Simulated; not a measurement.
# TiSi2: stress in a strained cell

Aim: deform TiSi2 (zz strain of +3 %) and compute stress, forces and field gradients with LAPW, PAW and all-electron datasets made for the crystal.

Program: an electronic-structure code. Level of theory: DFT PBEsol, scalar-relativistic. These are calculated values, not measurements.

**1. The starting structure**

Symmetry: Fddd, No. 70, orthorhombic system. The conventional cell has a = 4.773 Å, b = 8.236 Å, c = 8.523 Å, α = 90.00°, β = 90.00°, γ = 90.00°. Around Ti (site symmetry 222) lie 10 Si at 2.54 to 2.75 Å. Si (site symmetry 2) has 5 Ti at 2.54 to 2.75 Å and 5 Si at 2.54 to 2.75 Å as nearest neighbours.

As a file:

```
CELL_PARAMETERS angstrom
0.00000 4.11800 4.26150
2.38650 0.00000 4.26150
2.38650 4.11800 0.00000
ATOMIC_POSITIONS crystal
Ti 0.75000 0.75000 0.75000
Ti 0.50000 0.50000 0.50000
Si 0.08300 0.41700 0.08300
Si 0.41700 0.08300 0.41700
Si 0.16700 0.83300 0.16700
Si 0.83300 0.16700 0.83300
```

Atoms are numbered in the order of the input: Ti1, Ti2, Si3, Si4, Si5, Si6.

**2. The deformed structure**

Space group Fddd before, Fddd after.

**3. Full-potential LAPW**

File input.yaml:

```yaml
crystal:
  lattice:
    - [0.0, 4.118, 4.389345]
    - [2.3865, 0.0, 4.389345]
    - [2.3865, 4.118, 0.0]
  atoms:
    - { symbol: Ti, position: [0.75, 0.75, 0.75] }
    - { symbol: Ti, position: [0.5, 0.5, 0.5] }
    - { symbol: Si, position: [0.083, 0.417, 0.083] }
    - { symbol: Si, position: [0.417, 0.083, 0.417] }
    - { symbol: Si, position: [0.167, 0.833, 0.167] }
    - { symbol: Si, position: [0.833, 0.167, 0.833] }
kpoints:
  mp_grid: { grid: [8, 8, 8] }
  band_path:
    path:
      - [0.0, 0.0, 0.0]
      - [0.5, 0.0, 0.5]
      - [1.0, 0.5, 0.5]
      - [0.5, 0.5, 0.0]
      - [0.0, 0.0, 0.0]
      - [0.0, 0.4078666711, 0.4078666711]
      - [1.0, 0.5921333289, 0.5921333289]
      - [1.0, 0.5, 0.5]
      - [0.5, 0.0, 0.5]
    npoints: 5
scf:
  occupations: { method: fermi_dirac, width: 0.08 }
hamiltonian:
  xc: pbesol
  pseudopotentials: { kind: all_electron, lapw: { basis_error: 0.0005 } }
output:
  forces: true
  stress: true
  eigenvalues: true
```

Run with:

```bash
> dft run input.yaml --threads 2 --pin off --max-ram 8192MiB --backend cpu --events-out ev --progress --plain --runs-dir out
```

Standard output (excerpt; [...] marks lines left out):

```text
LAPW: plane waves up to 8.082 Å⁻¹, error target 5.0e-4 eV per atom; small_component_spin mean_spin; Si in spheres of 1.167 Å, 12 of its electrons in bands, Dirac shells []; Ti in spheres of 1.423 Å, 12 of its electrons in bands, Dirac shells []
[...]
Pseudopotentials: kind: all_electron
Pseudopotential: Ti, LAPW, valence charge 12, Koelling and Harmon's equation, gaussian nucleus
Pseudopotential: Si, LAPW, valence charge 12, Koelling and Harmon's equation, gaussian nucleus
Functional definition: PBEsol
[...]
Crystal: 6 atoms, lattice volume = 86.274 Å³
Basis set: ecut = 248.83427564392457 eV, 771 PW (Γ), FFT grids on a1−a2, a2, a3, exchange–correlation at level 2
Bands: 44, of which v1, the nominal top of the filled ones, is band 36 counted from 1 (35 counted from 0)
Symmetry: 8 space group operations
Space group: Fddd (ITA 70), of the structure as read, at distance tolerance 4.4e-5 Å
k-points: 95 of 512
[...]
SCF iter   1: F=—  HF=-77931.366504 eV  |F-HF|=—  |Δ(HF+E_count)|=         —  Δρ=2.48e-2  dr2=6.38e-1  ethr=8.85e-4  ⟨swp⟩=2.1  Hψ=28573  notcnv=0
[...]
the basis was enlarged: its passes take 606.7 KiB over the memory plan, 2 of 2 planned eigensolver slots
[...]
SCF iter   9: F=-77930.906358 eV  HF=-77930.906358 eV  |F-HF|=7.31e-8  |Δ(HF+E_count)|=   3.18e-8  Δρ=5.03e-6  dr2=4.49e-8  ethr=3.03e-10  ⟨swp⟩=2.0  Hψ=11765  notcnv=0
[...]
NSCF: frozen V_eff on 41 k-points
SCF converged after 9 iterations
Free energy (F): -77930.906358 eV
[...]
E sigma→0 (E₀):  -77930.882332 eV
Entropy (-TS):   -0.048052 eV (-8.009 meV/atom)
Fermi energy:    13.499088 eV
[...]
--- Forces (eV/Å), atoms counted from 1 ---
  atom   1  Ti    -0.00000000     0.00000000    -0.00000000
  atom   2  Ti     0.00000000    -0.00000000     0.00000000
  atom   3  Si     0.00000000     0.21386961    -0.00000000
  atom   4  Si     0.00000000    -0.21386961     0.00000000
  atom   5  Si     0.00000000    -0.21386961     0.00000000
  atom   6  Si     0.00000000     0.21386961    -0.00000000
[...]
--- Stress (GPa, compression-positive) ---
       -3.122944      -0.000000       0.000000
       -0.000000      -2.579519       0.000000
        0.000000       0.000000     -13.281407
  P = ⅓ Tr σ = -6.3280 GPa (-63.280 kbar)
--- Band table (eV; the first three rows and the last of 95) ---
[...]
```

It took 44 s on 2 threads of Arm Neoverse V2, shared host; peak memory 0.91 GiB.

Read from it: pressure -6.33 GPa; no gap; largest force 0.214 eV/Å.

**4. PAW with frozen cores**

File input.yaml:

```yaml
crystal:
  lattice:
    - [0.0, 4.118, 4.389345]
    - [2.3865, 0.0, 4.389345]
    - [2.3865, 4.118, 0.0]
  atoms:
    - { symbol: Ti, position: [0.75, 0.75, 0.75] }
    - { symbol: Ti, position: [0.5, 0.5, 0.5] }
    - { symbol: Si, position: [0.083, 0.417, 0.083] }
    - { symbol: Si, position: [0.417, 0.083, 0.417] }
    - { symbol: Si, position: [0.167, 0.833, 0.167] }
    - { symbol: Si, position: [0.833, 0.167, 0.833] }
kpoints:
  mp_grid: { grid: [8, 8, 8] }
scf:
  occupations: { method: fermi_dirac, width: 0.08 }
hamiltonian:
  xc: pbesol
  pseudopotentials: { kind: paw }
output:
  forces: true
  stress: true
  eigenvalues: true
  efg: { contact_densities: true }
```

Run with:

```bash
> dft run input.yaml --threads 2 --pin off --max-ram 8192MiB --backend cpu --events-out ev --progress --plain --runs-dir out
```

Standard output:

```text
Engine: dft
Pseudopotentials: kind: paw
Pseudopotential: Ti, paw, valence charge 12, recommended cutoff 420 eV (normal)
Pseudopotential: Si, paw, valence charge 4, recommended cutoff 420 eV (normal)
Functional definition: PBEsol
  exchange = pbesol_x
  correlation = pbesol_c
Crystal: 6 atoms, lattice volume = 86.274 Å³
Basis set: ecut = 420 eV, 1653 PW (Γ), exchange–correlation on 90×72×64 points (8 copies of the dense FFT grid, shifted against one another)
Bands: 26, of which v1, the nominal top of the filled ones, is band 20 counted from 1 (19 counted from 0)
Symmetry: 8 space group operations
Space group: Fddd (ITA 70), of the structure as read, at distance tolerance 4.4e-5 Å
k-points: 95 of 512
Non-local potential: Ti, projectors of the file, l = 0: 3, l = 1: 2, l = 2: 3, l = 3: 1
Non-local potential: Si, projectors of the file, l = 0: 2, l = 1: 2, l = 2: 2
PAW form: soft (Blöchl's): semilocal exchange-correlation on the pseudo side does not see the compensation charge
PAW frozen core: Ti, regenerated for the run's functional, and the local potential with it (the file was generated under x = pbe(κ = 0.804, μ = 0.2195149727645171), c = pbe(β = 0.06672455060314922))
PAW frozen core: Si, regenerated for the run's functional, and the local potential with it (the file was generated under x = pbe(κ = 0.804, μ = 0.2195149727645171), c = pbe(β = 0.06672455060314922))
PAW one-centre angular grid: Ti, 590 points (default); XC on 64 Gauss nodes
PAW one-centre angular grid: Si, 110 points (default); XC on 64 Gauss nodes
Initial density: superposition of atomic densities (neutral atoms: chi_scale 0, normalization atom), corrected by the library's trained network
Initial wavefunctions: pseudopotential atomic-orbital guess
Functional: x = pbesol(κ = 0.804, μ = 0.12345679012345678), c = pbesol(β = 0.046)
SCF iter   1: F=—  HF=-7437.681486 eV  |F-HF|=—  |Δ(HF+E_count)|=         —  Δρ=3.96e-3  dr2=2.16e-2  ethr=1.77e-3  ⟨swp⟩=6.1  Hψ=12262  notcnv=0  defer=1
preconditioner: auto → Kerker (q_TF=auto, 2.400 Å⁻¹)  [metal: Δε(μ)=0.030 eV  Ē_g=6.220 eV  σ=0.080 eV  W_gap=0.09  n_scr=16 (ndim 8)  ℏωp=19.6 eV  f_vac=0.000  D(μ)=2.24/eV (n_scr^D=16)]
SCF iter   2: F=—  HF=-7437.677965 eV  |F-HF|=—  |Δ(HF+E_count)|=   3.52e-3  Δρ=2.34e-3  dr2=7.05e-3  ethr=5.39e-5  ⟨swp⟩=1.0  Hψ=3233  notcnv=0
SCF iter   3: F=—  HF=-7437.676322 eV  |F-HF|=—  |Δ(HF+E_count)|=   1.64e-3  Δρ=2.59e-4  dr2=7.68e-5  ethr=1.76e-5  ⟨swp⟩=2.2  Hψ=3562  notcnv=0
SCF iter   4: F=—  HF=-7437.676302 eV  |F-HF|=—  |Δ(HF+E_count)|=   1.97e-5  Δρ=9.95e-5  dr2=8.71e-6  ethr=1.92e-7  ⟨swp⟩=2.3  Hψ=3938  notcnv=0
SCF iter   5: F=—  HF=-7437.676300 eV  |F-HF|=—  |Δ(HF+E_count)|=   1.43e-6  Δρ=2.14e-5  dr2=2.88e-7  ethr=2.18e-8  ⟨swp⟩=2.4  Hψ=3744  notcnv=0
SCF iter   6: F=-7437.676300 eV  HF=-7437.676300 eV  |F-HF|=4.20e-9  |Δ(HF+E_count)|=   2.52e-8  Δρ=3.16e-6  dr2=8.05e-9  ethr=2.50e-10  ⟨swp⟩=5.9  Hψ=10067  notcnv=0
SCF 1 converged in 6 iterations: F = -7437.676300 eV  dr2 = 8.05e-9
SCF converged after 6 iterations
Free energy (F): -7437.676300 eV
Harris-Foulkes:  -7437.676300 eV  (|F-HF|=4.20e-9)
Internal energy: -7437.628228 eV  (E = F + TS)
E sigma→0 (E₀):  -7437.652264 eV
Entropy (-TS):   -0.048072 eV (-8.012 meV/atom)
Fermi energy:    12.183991 eV
--- Per-component energies (eV) ---
  E_band       = -229.821930
  E_kinetic    = 715.134242
  E_local      = -2057.610100  (includes V_loc(G=0)·N_el)
  E_nonlocal   = 119.137671
  E_hartree    = 891.677251
  E_xc         = -418.835759
  E_vxc        = -439.212855  (∫ρ·V_xc dr)
  E_paw        = -4040.107235  (= ΣΔE_a)
  E_vpaw       = -350.622340  (= ΣTr[D̂ρ^β])
  E_aug_tail   = 0.000235  (compensation charges beyond the density's cutoff)
  E_ewald      = -2647.429545
  E_core_change = 0.405011  (= ΣΔE_core)
  E_smearing   = -0.048072  (= −TS)
  E_closure    = -0.000000  (closes the sum)
  Σ components = -7437.676300   (vs F -7437.676300, Δ=0.00e0)
--- Forces (eV/Å), atoms counted from 1 ---
  atom   1  Ti    -0.00000000     0.00000000    -0.00000000
  atom   2  Ti     0.00000000    -0.00000000     0.00000000
  atom   3  Si     0.00000000     0.21429492     0.00000000
  atom   4  Si    -0.00000000    -0.21429492    -0.00000000
  atom   5  Si    -0.00000000    -0.21429492    -0.00000000
  atom   6  Si     0.00000000     0.21429492     0.00000000
  max |Σ_I F_I| component: 5.55e-17 eV/Å
--- Stress (GPa, compression-positive) ---
       -3.136528      -0.000000       0.000000
       -0.000000      -2.589066       0.000000
        0.000000       0.000000     -13.276845
  P = ⅓ Tr σ = -6.3341 GPa (-63.341 kbar)
--- PAW observables at the nuclei: V_zz in 10²¹ V/m², potentials from the cell's mean, atoms counted from 1 ---
  atom   1  Ti V_zz =    -0.898717   η = 0.3409   by run symmetry: allowed
            electrostatic potential = -2531.079091 V   contact ρ = 56635.501765 e/Å³
  atom   2  Ti V_zz =    -0.898717   η = 0.3409   by run symmetry: allowed
            electrostatic potential = -2531.079091 V   contact ρ = 56635.501765 e/Å³
  atom   3  Si V_zz =    -2.893533   η = 0.4669   by run symmetry: allowed
            electrostatic potential = -1363.997216 V   contact ρ = 12763.840474 e/Å³
  atom   4  Si V_zz =    -2.893533   η = 0.4669   by run symmetry: allowed
            electrostatic potential = -1363.997216 V   contact ρ = 12763.840474 e/Å³
  atom   5  Si V_zz =    -2.893533   η = 0.4669   by run symmetry: allowed
            electrostatic potential = -1363.997216 V   contact ρ = 12763.840474 e/Å³
  atom   6  Si V_zz =    -2.893533   η = 0.4669   by run symmetry: allowed
            electrostatic potential = -1363.997216 V   contact ρ = 12763.840474 e/Å³
--- Band table (eV; the first three rows and the last of 95) ---
  k-point 0: bands = ["-43.9164", "-43.8917", "-20.4193", "-20.3708", "-20.3030", "-20.3015", "-20.2902", "-20.2726", "-0.2213", "5.1907", "6.6780", "6.8807", "7.4428", "8.3766", "8.4948", "9.3636", "9.8740", "10.4073", "10.5951", "10.7847", "11.2704", "14.0358", "15.1733", "15.2406", "15.4250", "15.5923"]
  k-point 1: bands = ["-43.9156", "-43.8924", "-20.4179", "-20.3714", "-20.3119", "-20.2953", "-20.2904", "-20.2727", "-0.0575", "5.0593", "5.9608", "6.7095", "7.6993", "8.3436", "8.7836", "9.5222", "9.8579", "10.3228", "10.8516", "10.9983", "11.2471", "13.8779", "15.0113", "15.1103", "15.2552", "15.3944"]
  k-point 2: bands = ["-43.9137", "-43.8942", "-20.4149", "-20.3720", "-20.3247", "-20.2904", "-20.2899", "-20.2728", "0.4195", "4.6823", "4.9269", "6.4388", "7.5154", "8.2489", "9.1870", "9.4054", "10.4218", "10.8310", "11.0134", "11.2454", "11.8120", "13.4573", "14.7001", "14.7075", "14.9315", "15.0263"]
  k-point 94: bands = ["-43.9039", "-43.9039", "-20.3641", "-20.3641", "-20.3486", "-20.3486", "-20.2702", "-20.2702", "1.6040", "1.6040", "7.3365", "7.3365", "7.4419", "7.4419", "9.1545", "9.1545", "10.6922", "10.6922", "11.1894", "11.1894", "12.6834", "12.6834", "15.3468", "15.3468", "15.4563", "15.4563"]
```

Run time: 5.5 s. Hardware: 2 threads of Arm Neoverse V2, shared host; peak memory 0.51 GiB.

In short: pressure -6.33 GPa; no gap; largest force 0.214 eV/Å; Vzz Ti1 -0.90 (η = 0.34), Si3 -2.89 (η = 0.47) (10²¹ V/m²).

(Continued in part 2 of 2.)
